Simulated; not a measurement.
# Al3GaN4: a N vacancy

Aim: put a N vacancy into a supercell of Al3GaN4 (P-43m host), relax it, and see where its spin, its levels and any extra charge sit.

Method: DFT PBE, scalar-relativistic, plane waves, PAW.

### 1 Starting point

It takes space group P-43m (No. 215, cubic). The conventional cell has a = 4.401 Å, b = 4.401 Å, c = 4.401 Å, α = 90.00°, β = 90.00°, γ = 90.00°. Around Al (site symmetry -42m) lie 4 N at 1.89 Å. Around Ga (site symmetry -43m) lie 4 N at 1.95 Å. N (site symmetry 3m) is surrounded by 3 Al at 1.89 Å and 1 Ga at 1.95 Å.

Coordinates:

```xyz
64
Lattice="8.8029 0.0000 0.0000 0.0000 8.8029 0.0000 0.0000 0.0000 8.8029" Properties=species:S:1:pos:R:3 pbc="T T T"
Al    2.2007    2.2007    0.0000
Al    2.2007    2.2007    4.4014
Al    2.2007    6.6022    0.0000
Al    2.2007    6.6022    4.4014
Al    6.6022    2.2007    0.0000
Al    6.6022    2.2007    4.4014
Al    6.6022    6.6022    0.0000
Al    6.6022    6.6022    4.4014
Al    2.2007    0.0000    2.2007
Al    2.2007    0.0000    6.6022
Al    2.2007    4.4014    2.2007
Al    2.2007    4.4014    6.6022
Al    6.6022    0.0000    2.2007
Al    6.6022    0.0000    6.6022
Al    6.6022    4.4014    2.2007
Al    6.6022    4.4014    6.6022
Al    0.0000    2.2007    2.2007
Al    0.0000    2.2007    6.6022
Al    0.0000    6.6022    2.2007
Al    0.0000    6.6022    6.6022
Al    4.4014    2.2007    2.2007
Al    4.4014    2.2007    6.6022
Al    4.4014    6.6022    2.2007
Al    4.4014    6.6022    6.6022
Ga    0.0000    0.0000    0.0000
Ga    0.0000    0.0000    4.4014
Ga    0.0000    4.4014    0.0000
Ga    0.0000    4.4014    4.4014
Ga    4.4014    0.0000    0.0000
Ga    4.4014    0.0000    4.4014
Ga    4.4014    4.4014    0.0000
Ga    4.4014    4.4014    4.4014
N     3.2754    3.2754    1.1260
N     3.2754    3.2754    5.5275
N     3.2754    7.6768    1.1260
N     3.2754    7.6768    5.5275
N     7.6768    3.2754    1.1260
N     7.6768    3.2754    5.5275
N     7.6768    7.6768    1.1260
N     7.6768    7.6768    5.5275
N     3.2754    1.1260    3.2754
N     3.2754    1.1260    7.6768
N     3.2754    5.5275    3.2754
N     3.2754    5.5275    7.6768
N     7.6768    1.1260    3.2754
N     7.6768    1.1260    7.6768
N     7.6768    5.5275    3.2754
N     7.6768    5.5275    7.6768
N     1.1260    3.2754    3.2754
N     1.1260    3.2754    7.6768
N     1.1260    7.6768    3.2754
N     1.1260    7.6768    7.6768
N     5.5275    3.2754    3.2754
N     5.5275    3.2754    7.6768
N     5.5275    7.6768    3.2754
N     5.5275    7.6768    7.6768
N     1.1260    1.1260    1.1260
N     1.1260    1.1260    5.5275
N     1.1260    5.5275    1.1260
N     1.1260    5.5275    5.5275
N     5.5275    1.1260    1.1260
N     5.5275    1.1260    5.5275
N     5.5275    5.5275    1.1260
N     5.5275    5.5275    5.5275
```

The runs take a perfect supercell of 64 atoms; the defect goes to fractional position (0.372, 0.372, 0.128).

### 2 The perfect supercell

The input, input.yaml:

```yaml
crystal:
  lattice:
    - [8.802877, 0.0, 0.0]
    - [0.0, 8.802877, 0.0]
    - [0.0, 0.0, 8.802877]
  atoms:
    - { symbol: Al, position: [0.25, 0.25, 0.0] }
    - { symbol: Al, position: [0.25, 0.25, 0.5] }
    - { symbol: Al, position: [0.25, 0.75, 0.0] }
    - { symbol: Al, position: [0.25, 0.75, 0.5] }
    - { symbol: Al, position: [0.75, 0.25, 0.0] }
    - { symbol: Al, position: [0.75, 0.25, 0.5] }
    - { symbol: Al, position: [0.75, 0.75, 0.0] }
    - { symbol: Al, position: [0.75, 0.75, 0.5] }
    - { symbol: Al, position: [0.25, 0.0, 0.25] }
    - { symbol: Al, position: [0.25, 0.0, 0.75] }
    - { symbol: Al, position: [0.25, 0.5, 0.25] }
    - { symbol: Al, position: [0.25, 0.5, 0.75] }
    - { symbol: Al, position: [0.75, 0.0, 0.25] }
    - { symbol: Al, position: [0.75, 0.0, 0.75] }
    - { symbol: Al, position: [0.75, 0.5, 0.25] }
    - { symbol: Al, position: [0.75, 0.5, 0.75] }
    - { symbol: Al, position: [0.0, 0.25, 0.25] }
    - { symbol: Al, position: [0.0, 0.25, 0.75] }
    - { symbol: Al, position: [0.0, 0.75, 0.25] }
    - { symbol: Al, position: [0.0, 0.75, 0.75] }
    - { symbol: Al, position: [0.5, 0.25, 0.25] }
    - { symbol: Al, position: [0.5, 0.25, 0.75] }
    - { symbol: Al, position: [0.5, 0.75, 0.25] }
    - { symbol: Al, position: [0.5, 0.75, 0.75] }
    - { symbol: Ga, position: [0.0, 0.0, 0.0] }
    - { symbol: Ga, position: [0.0, 0.0, 0.5] }
    - { symbol: Ga, position: [0.0, 0.5, 0.0] }
    - { symbol: Ga, position: [0.0, 0.5, 0.5] }
    - { symbol: Ga, position: [0.5, 0.0, 0.0] }
    - { symbol: Ga, position: [0.5, 0.0, 0.5] }
    - { symbol: Ga, position: [0.5, 0.5, 0.0] }
    - { symbol: Ga, position: [0.5, 0.5, 0.5] }
    - { symbol: "N", position: [0.372082, 0.372082, 0.127918] }
    - { symbol: "N", position: [0.372082, 0.372082, 0.627918] }
    - { symbol: "N", position: [0.372082, 0.872082, 0.127918] }
    - { symbol: "N", position: [0.372082, 0.872082, 0.627918] }
    - { symbol: "N", position: [0.872082, 0.372082, 0.127918] }
    - { symbol: "N", position: [0.872082, 0.372082, 0.627918] }
    - { symbol: "N", position: [0.872082, 0.872082, 0.127918] }
    - { symbol: "N", position: [0.872082, 0.872082, 0.627918] }
    - { symbol: "N", position: [0.372082, 0.127918, 0.372082] }
    - { symbol: "N", position: [0.372082, 0.127918, 0.872082] }
    - { symbol: "N", position: [0.372082, 0.627918, 0.372082] }
    - { symbol: "N", position: [0.372082, 0.627918, 0.872082] }
    - { symbol: "N", position: [0.872082, 0.127918, 0.372082] }
    - { symbol: "N", position: [0.872082, 0.127918, 0.872082] }
    - { symbol: "N", position: [0.872082, 0.627918, 0.372082] }
    - { symbol: "N", position: [0.872082, 0.627918, 0.872082] }
    - { symbol: "N", position: [0.127918, 0.372082, 0.372082] }
    - { symbol: "N", position: [0.127918, 0.372082, 0.872082] }
    - { symbol: "N", position: [0.127918, 0.872082, 0.372082] }
    - { symbol: "N", position: [0.127918, 0.872082, 0.872082] }
    - { symbol: "N", position: [0.627918, 0.372082, 0.372082] }
    - { symbol: "N", position: [0.627918, 0.372082, 0.872082] }
    - { symbol: "N", position: [0.627918, 0.872082, 0.372082] }
    - { symbol: "N", position: [0.627918, 0.872082, 0.872082] }
    - { symbol: "N", position: [0.127918, 0.127918, 0.127918] }
    - { symbol: "N", position: [0.127918, 0.127918, 0.627918] }
    - { symbol: "N", position: [0.127918, 0.627918, 0.127918] }
    - { symbol: "N", position: [0.127918, 0.627918, 0.627918] }
    - { symbol: "N", position: [0.627918, 0.127918, 0.127918] }
    - { symbol: "N", position: [0.627918, 0.127918, 0.627918] }
    - { symbol: "N", position: [0.627918, 0.627918, 0.127918] }
    - { symbol: "N", position: [0.627918, 0.627918, 0.627918] }
basis:
  ecutwfc: 420
  fft_grid_basis: typed
kpoints:
  mp_grid: { grid: [2, 2, 2] }
hamiltonian:
  xc: pbe
  pseudopotentials: { kind: paw }
scf:
  occupations: { method: gaussian, width: 0.05 }
output:
  forces: true
  stress: false
  eigenvalues: true
  bader: false
  write_density: true
  volumetric_format: npy
```

Command:

```bash
dft run input.yaml --threads 8 --pin off --max-ram 16384MiB --backend cpu --events-out ev --progress --plain --runs-dir out
```

Standard output, cut to the lines that bear on the results:

```text
Warning: RAYON_NUM_THREADS=8 ignored (pool sized by the plan → 8); use --threads N
[...]
Pseudopotentials: kind: paw
Pseudopotential: Al, paw, valence charge 3, recommended cutoff 420 eV (normal), Al.paw
Pseudopotential: Ga, paw, valence charge 13, recommended cutoff 420 eV (normal), Ga.paw
Pseudopotential: N, paw, valence charge 5, recommended cutoff 420 eV (normal), N.paw
Functional definition: PBE
[...]
Crystal: 64 atoms, lattice volume = 682.141 Å³
Basis set: ecut = 420 eV, 13301 PW (Γ), exchange–correlation on 120×120×120 points (8 copies of the dense FFT grid, shifted against one another)
Bands: 232, of which v1, the nominal top of the filled ones, is band 168 counted from 1 (167 counted from 0)
[...]
SCF iter   7: F=-55523.973960 eV  HF=-55523.973960 eV  |F-HF|=9.38e-9  |Δ(HF+E_count)|=   2.03e-8  Δρ=2.91e-6  dr2=3.17e-8  ethr=2.98e-11  ⟨swp⟩=9.0  Hψ=2943  notcnv=0
[...]
SCF converged after 7 iterations
Free energy (F): -55523.973960 eV
[...]
E sigma→0 (E₀):  -55523.973960 eV
Fermi energy:    9.389145 eV
[...]
--- Forces (eV/Å), atoms counted from 1 ---
  atom   1  Al    -0.00000000     0.00000000    -0.00000000
  atom   2  Al    -0.00000000     0.00000000     0.00000000
  atom   3  Al    -0.00000000     0.00000000    -0.00000000
  atom   4  Al    -0.00000000     0.00000000    -0.00000000
  atom   5  Al    -0.00000000     0.00000000     0.00000000
  atom   6  Al    -0.00000000    -0.00000000    -0.00000000
  atom   7  Al    -0.00000000     0.00000000     0.00000000
  atom   8  Al    -0.00000000     0.00000000    -0.00000000
[...]
--- Band table (eV) ---
[...]
```

It took 2.6 s on 8 threads of Intel Xeon 6975P-C (Granite Rapids), shared host; peak memory 3.2 GiB.

### 3 Relaxing the defect cell

Atoms within 3.2 Å of the site are nudged at random by about 0.03 Å, and the nearest get small starting moments, so that symmetry and spin can break.

The input, input.yaml:

```yaml
crystal:
  lattice:
    - [8.802877, 0.0, 0.0]
    - [0.0, 8.802877, 0.0]
    - [0.0, 0.0, 8.802877]
  atoms:
    - { symbol: Al, position: [0.2507338111, 0.2510751249, 0.0030451087], spin: 0.5 }
    - { symbol: Al, position: [0.25, 0.25, 0.5] }
    - { symbol: Al, position: [0.25, 0.75, 0.0] }
    - { symbol: Al, position: [0.25, 0.75, 0.5] }
    - { symbol: Al, position: [0.75, 0.25, 0.0] }
    - { symbol: Al, position: [0.75, 0.25, 0.5] }
    - { symbol: Al, position: [0.75, 0.75, 0.0] }
    - { symbol: Al, position: [0.75, 0.75, 0.5] }
    - { symbol: Al, position: [0.25, 0.0, 0.25] }
    - { symbol: Al, position: [0.25, 0.0, 0.75] }
    - { symbol: Al, position: [0.2397870293, 0.5016417939, 0.2518686193], spin: 0.5 }
    - { symbol: Al, position: [0.25, 0.5, 0.75] }
    - { symbol: Al, position: [0.75, 0.0, 0.25] }
    - { symbol: Al, position: [0.75, 0.0, 0.75] }
    - { symbol: Al, position: [0.75, 0.5, 0.25] }
    - { symbol: Al, position: [0.75, 0.5, 0.75] }
    - { symbol: Al, position: [0.0, 0.25, 0.25] }
    - { symbol: Al, position: [0.0, 0.25, 0.75] }
    - { symbol: Al, position: [0.0, 0.75, 0.25] }
    - { symbol: Al, position: [0.0, 0.75, 0.75] }
    - { symbol: Al, position: [0.5020036124, 0.2458514411, 0.2488497442], spin: 0.5 }
    - { symbol: Al, position: [0.5, 0.25, 0.75] }
    - { symbol: Al, position: [0.5, 0.75, 0.25] }
    - { symbol: Al, position: [0.5, 0.75, 0.75] }
    - { symbol: Ga, position: [0.0, 0.0, 0.0] }
    - { symbol: Ga, position: [0.0, 0.0, 0.5] }
    - { symbol: Ga, position: [0.0, 0.5, 0.0] }
    - { symbol: Ga, position: [0.0, 0.5, 0.5] }
    - { symbol: Ga, position: [0.5, 0.0, 0.0] }
    - { symbol: Ga, position: [0.5, 0.0, 0.5] }
    - { symbol: Ga, position: [0.4952798912, 0.4968493155, -0.0020579679], spin: 0.5 }
    - { symbol: Ga, position: [0.5, 0.5, 0.5] }
    - { symbol: "N", position: [0.372082, 0.372082, 0.627918] }
    - { symbol: "N", position: [0.372082, 0.872082, 0.127918] }
    - { symbol: "N", position: [0.372082, 0.872082, 0.627918] }
    - { symbol: "N", position: [0.872082, 0.372082, 0.127918] }
    - { symbol: "N", position: [0.872082, 0.372082, 0.627918] }
    - { symbol: "N", position: [0.872082, 0.872082, 0.127918] }
    - { symbol: "N", position: [0.872082, 0.872082, 0.627918] }
    - { symbol: "N", position: [0.3696753229, 0.1288351516, 0.3668759255] }
    - { symbol: "N", position: [0.3737133209, 0.1310616226, 0.8722292211] }
    - { symbol: "N", position: [0.375556608, 0.6196181244, 0.3684905617] }
    - { symbol: "N", position: [0.3712949631, 0.6223125122, 0.8736281557] }
    - { symbol: "N", position: [0.872082, 0.127918, 0.372082] }
    - { symbol: "N", position: [0.872082, 0.127918, 0.872082] }
    - { symbol: "N", position: [0.872082, 0.627918, 0.372082] }
    - { symbol: "N", position: [0.872082, 0.627918, 0.872082] }
    - { symbol: "N", position: [0.1241641871, 0.3699122309, 0.3725386347] }
    - { symbol: "N", position: [0.1243068024, 0.3689871601, 0.8715815943] }
    - { symbol: "N", position: [0.127918, 0.872082, 0.372082] }
    - { symbol: "N", position: [0.127918, 0.872082, 0.872082] }
    - { symbol: "N", position: [0.631460994, 0.3752857745, 0.3741100618] }
    - { symbol: "N", position: [0.6266297529, 0.3763311527, 0.8707328063] }
    - { symbol: "N", position: [0.627918, 0.872082, 0.372082] }
    - { symbol: "N", position: [0.627918, 0.872082, 0.872082] }
    - { symbol: "N", position: [0.1325744359, 0.1240092299, 0.1305095967] }
    - { symbol: "N", position: [0.127918, 0.127918, 0.627918] }
    - { symbol: "N", position: [0.1294771387, 0.6235793304, 0.12697898] }
    - { symbol: "N", position: [0.127918, 0.627918, 0.627918] }
    - { symbol: "N", position: [0.6237770068, 0.1249160859, 0.1313828575] }
    - { symbol: "N", position: [0.627918, 0.127918, 0.627918] }
    - { symbol: "N", position: [0.6328497635, 0.6275840749, 0.1296057105] }
    - { symbol: "N", position: [0.627918, 0.627918, 0.627918] }
magnetization:
  spin_polarized: true
basis:
  ecutwfc: 420
  fft_grid_basis: typed
kpoints:
  mp_grid: { grid: [2, 2, 2] }
hamiltonian:
  xc: pbe
  pseudopotentials: { kind: paw }
scf:
  occupations: { method: gaussian, width: 0.05 }
output:
  forces: true
  stress: false
  eigenvalues: false
  bader: false
  write_density: false
  volumetric_format: npy
  populations: true
relax:
  adjacent_minimum: "off"
  max_steps: 30
  f_tol: 0.05
```

Command:

```bash
dft run input.yaml --threads 8 --pin off --max-ram 16384MiB --backend cpu --events-out ev --progress --plain --runs-dir out
```

Standard output:

```text
settings of this run that can trade accuracy for cost: output.eigenvalues: false. Do not mix this run's numbers with those of runs without the same settings; the input reference describes each key
Warning: RAYON_NUM_THREADS=8 ignored (pool sized by the plan → 8); use --threads N
Engine: dft, x86_64-unknown-linux-gnu
[... 5 set-up lines as earlier in the session ...]
  parameter kappa = 0.804
  parameter beta = 0.06672455060314922
  exchange = pbe_x(kappa = kappa, mu = beta*pi^2/3)
  correlation = pbe_c(beta = beta)
Crystal: 63 atoms, lattice volume = 682.141 Å³
Basis set: ecut = 420 eV, 13301 PW (Γ), exchange–correlation on 120×120×120 points (8 copies of the dense FFT grid, shifted against one another)
Bands: 230, of which v1, the nominal top of the filled ones, is band 166 counted from 1 (165 counted from 0)
Symmetry: 1 space group operations
Space group: P1 (ITA 1), of the structure as read, at distance tolerance 8.8e-5 Å
Magnetic group: BNS 1.1 (UNI 1), of the structure as read, at distance tolerance 8.8e-5 Å
k-points: 8
Non-local potential: Al, projectors of the file, l = 0: 2, l = 1: 2, l = 2: 1
Non-local potential: Ga, projectors of the file, l = 0: 2, l = 1: 2, l = 2: 3, l = 3: 1
Non-local potential: N, projectors of the file, l = 0: 2, l = 1: 2, l = 2: 1
PAW form: soft (Blöchl's): semilocal exchange-correlation on the pseudo side does not see the compensation charge
PAW one-centre angular grid: Al, 110 points (default); XC on 64 Gauss nodes
PAW one-centre angular grid: Ga, 590 points (default); XC on 64 Gauss nodes
PAW one-centre angular grid: N, 110 points (default); XC on 64 Gauss nodes
Initial density: superposition of atomic densities (chi_scale 0.1, normalization cell, long waves kept (reshape's long-wave potential 0.22 eV rms))
Starting moments: Σ|m| = 2 μB on 4 of 63 sites
Initial wavefunctions: pseudopotential atomic-orbital guess
Functional: x = pbe(κ = 0.804, μ = 0.2195149727645171), c = pbe(β = 0.06672455060314922)
SCF iter   1: F=—  HF=-55171.292916 eV  |F-HF|=—  |Δ(HF+E_count)|=         —  Δρ=6.59e-2 (↑6.41e-2 ↓6.59e-2)  dr2=1.26e2  dr2_m=5.74e-1  M=0.713 μB ∫|m|=0.816 μB  β_m=0.30  ethr=3.10e-3  ⟨swp⟩=5.9  Hψ=14731  notcnv=0  defer=390
preconditioner: auto → Kerker (q_TF=auto, 2.419 Å⁻¹)  [metal: Δε(μ)=0.039 eV  Ē_g=15.803 eV  σ=0.050 eV  W_gap=0.38  n_scr=170 (ndim 8)  ℏωp=25.9 eV  f_vac=0.000  D(μ)=5.68/eV (n_scr^D=18)]
spin=Collinear: Kerker preconditioning applied to the charge; magnetization (m = ρ↑ − ρ↓) channel mixes plain (no charge-response kernel on spin).
SCF iter   2: F=—  HF=-55146.740400 eV  |F-HF|=—  |Δ(HF+E_count)|=    2.46e1  Δρ=3.86e-2 (↑3.71e-2 ↓3.86e-2)  dr2=4.33e1  dr2_m=2.83e-1  M=0.617 μB ∫|m|=0.717 μB  β_m=0.30  ethr=3.10e-3  ⟨swp⟩=2.1  Hψ=6909  notcnv=0  defer=912
preconditioner: auto → Resta (q_TF=auto, 2.419 Å⁻¹)  ε∞=3.8  [insulator: Δε(μ)=0.073 eV  Ē_g=15.366 eV  σ=0.050 eV  W_gap=0.64  n_scr=170 (ndim 8)  ℏωp=25.9 eV  f_vac=0.000  D(μ)=5.26/eV (n_scr^D=18)  ε∞_Penn≈3.8]
spin=Collinear: Resta preconditioning applied to the charge; magnetization (m = ρ↑ − ρ↓) channel mixes plain (no charge-response kernel on spin).
SCF iter   3: F=—  HF=-55135.160870 eV  |F-HF|=—  |Δ(HF+E_count)|=    1.16e1  Δρ=1.75e-2 (↑1.67e-2 ↓1.75e-2)  dr2=4.13e0  dr2_m=1.37e-1  M=0.625 μB ∫|m|=0.697 μB  β_m=0.30  ethr=3.10e-3  ⟨swp⟩=3.2  Hψ=6983  notcnv=0  defer=910
SCF iter   4: F=—  HF=-55134.449316 eV  |F-HF|=—  |Δ(HF+E_count)|=   7.12e-1  Δρ=4.65e-3 (↑4.53e-3 ↓4.65e-3)  dr2=1.80e-1  dr2_m=6.89e-2  M=0.574 μB ∫|m|=0.638 μB  β_m=0.30  ethr=1.25e-3  ⟨swp⟩=2.8  Hψ=4683  notcnv=0  defer=911
[... 155 lines left out ...]
    - { symbol: N, position: [0.3715504552520036, 0.12744300580679344, 0.3721891341281218] }
    - { symbol: N, position: [0.3722922109739949, 0.1291241577223936, 0.8736734136473139] }
    - { symbol: N, position: [0.3722852671684814, 0.6259268128956873, 0.3704793208619198] }
    - { symbol: N, position: [0.3726155798798519, 0.6281975019798511, 0.8714642997481935] }
    - { symbol: N, position: [0.8716076084801041, 0.12791821743999687, 0.37172940801355786] }
    - { symbol: N, position: [0.8720343826159253, 0.12794225938500545, 0.8722253926327119] }
    - { symbol: N, position: [0.8720078232110098, 0.627441387394147, 0.371700176814688] }
    - { symbol: N, position: [0.8727150226619577, 0.6279661163658558, 0.8716853874076236] }
    - { symbol: N, position: [0.12733880050845695, 0.3712709765847207, 0.37260177981307513] }
    - { symbol: N, position: [0.12934731500566962, 0.37209937590338127, 0.8735631855566233] }
    - { symbol: N, position: [0.12815807795091114, 0.8713998423219712, 0.3717511112283081] }
    - { symbol: N, position: [0.12825156691030873, 0.8717249658479357, 0.8722598817095705] }
    - { symbol: N, position: [0.6262736569941052, 0.3721349647807738, 0.3705697269090091] }
    - { symbol: N, position: [0.6285617892331735, 0.3723121859899904, 0.8713167868197471] }
    - { symbol: N, position: [0.6276150258596407, 0.8717634655473059, 0.3716843708425214] }
    - { symbol: N, position: [0.6282089947207424, 0.8724614645077003, 0.8716755425054679] }
    - { symbol: N, position: [0.1275380997517122, 0.12723841111379056, 0.128352302405324] }
    - { symbol: N, position: [0.1281665158645379, 0.12790272057602523, 0.6282474979229804] }
    - { symbol: N, position: [0.12940274302870866, 0.6259972763685941, 0.12761584222233247] }
    - { symbol: N, position: [0.1282433339397515, 0.6274193170761883, 0.627906902608237] }
    - { symbol: N, position: [0.6262525810244122, 0.12906406820440872, 0.12754513200939294] }
    - { symbol: N, position: [0.6276447236936364, 0.12796237672027863, 0.6278751757204332] }
    - { symbol: N, position: [0.6286036033560958, 0.6283938057846729, 0.12735649626014675] }
    - { symbol: N, position: [0.6281958549564007, 0.6279827398635381, 0.6271885260826487] }
--- Löwdin populations: 63 sites ---
  site symbol       q [e]    m [muB]
     0     Al      2.1140     0.0318
     1     Al      1.9068     0.0001
     2     Al      1.9113     0.0014
     3     Al      1.9107     0.0000
     4     Al      1.9113     0.0014
     5     Al      1.9105    -0.0000
     6     Al      1.9124     0.0029
     7     Al      1.9086    -0.0001
     8     Al      1.9067     0.0001
     9     Al      1.9106    -0.0000
    10     Al      2.1149     0.0326
    11     Al      1.9112     0.0014
    12     Al      1.9105    -0.0000
    13     Al      1.9087    -0.0001
    14     Al      1.9112     0.0014
    15     Al      1.9124     0.0029
    16     Al      1.9068     0.0001
    17     Al      1.9105    -0.0000
    18     Al      1.9106     0.0000
    19     Al      1.9087    -0.0001
    20     Al      2.1135     0.0305
    21     Al      1.9112     0.0014
    22     Al      1.9111     0.0014
    23     Al      1.9126     0.0028
    24     Ga     12.2953     0.0042
    25     Ga     12.2885    -0.0002
    26     Ga     12.2899     0.0007
    27     Ga     12.2951     0.0042
    28     Ga     12.2897     0.0006
    29     Ga     12.2953     0.0041
    30     Ga     12.6293     0.0958
    31     Ga     12.2898     0.0006
    32      N      5.9476     0.0007
    33      N      5.9477     0.0007
    34      N      5.9408     0.0015
    35      N      5.9474     0.0007
    36      N      5.9410     0.0016
    37      N      5.9409     0.0016
    38      N      5.9428    -0.0000
    39      N      5.9406     0.0111
    40      N      5.9320    -0.0004
    41      N      5.9318    -0.0004
    42      N      5.9357     0.0144
    43      N      5.9425     0.0002
    44      N      5.9420     0.0005
    45      N      5.9421     0.0005
    46      N      5.9436     0.0003
    47      N      5.9412     0.0116
    48      N      5.9322    -0.0004
    49      N      5.9426     0.0002
    50      N      5.9421     0.0005
    51      N      5.9320    -0.0004
    52      N      5.9361     0.0151
    53      N      5.9421     0.0005
    54      N      5.9437     0.0003
    55      N      5.9410     0.0114
    56      N      5.9425     0.0002
    57      N      5.9318    -0.0004
    58      N      5.9421     0.0005
    59      N      5.9321    -0.0004
    60      N      5.9420     0.0005
    61      N      5.9361     0.0150
    62      N      5.9436     0.0003
  spilling = 0.005222 (of n_electrons = 331.000000)
settings of this run that can trade accuracy for cost: output.eigenvalues: false. Do not mix this run's numbers with those of runs without the same settings; the input reference describes each key
```

Wall time 74 s (8 threads of Intel Xeon 6975P-C (Granite Rapids), shared host); peak memory 6.3 GiB.

| step | energy from step 1 (eV) | largest force component (eV/Å) |
| --- | --- | --- |
| 1 | 0.000 | 1.235 |
| 2 | -0.279 | 0.749 |
| 3 | -0.418 | 0.072 |
| 4 | -0.423 | 0.041 |

[end of part 1 of 3]
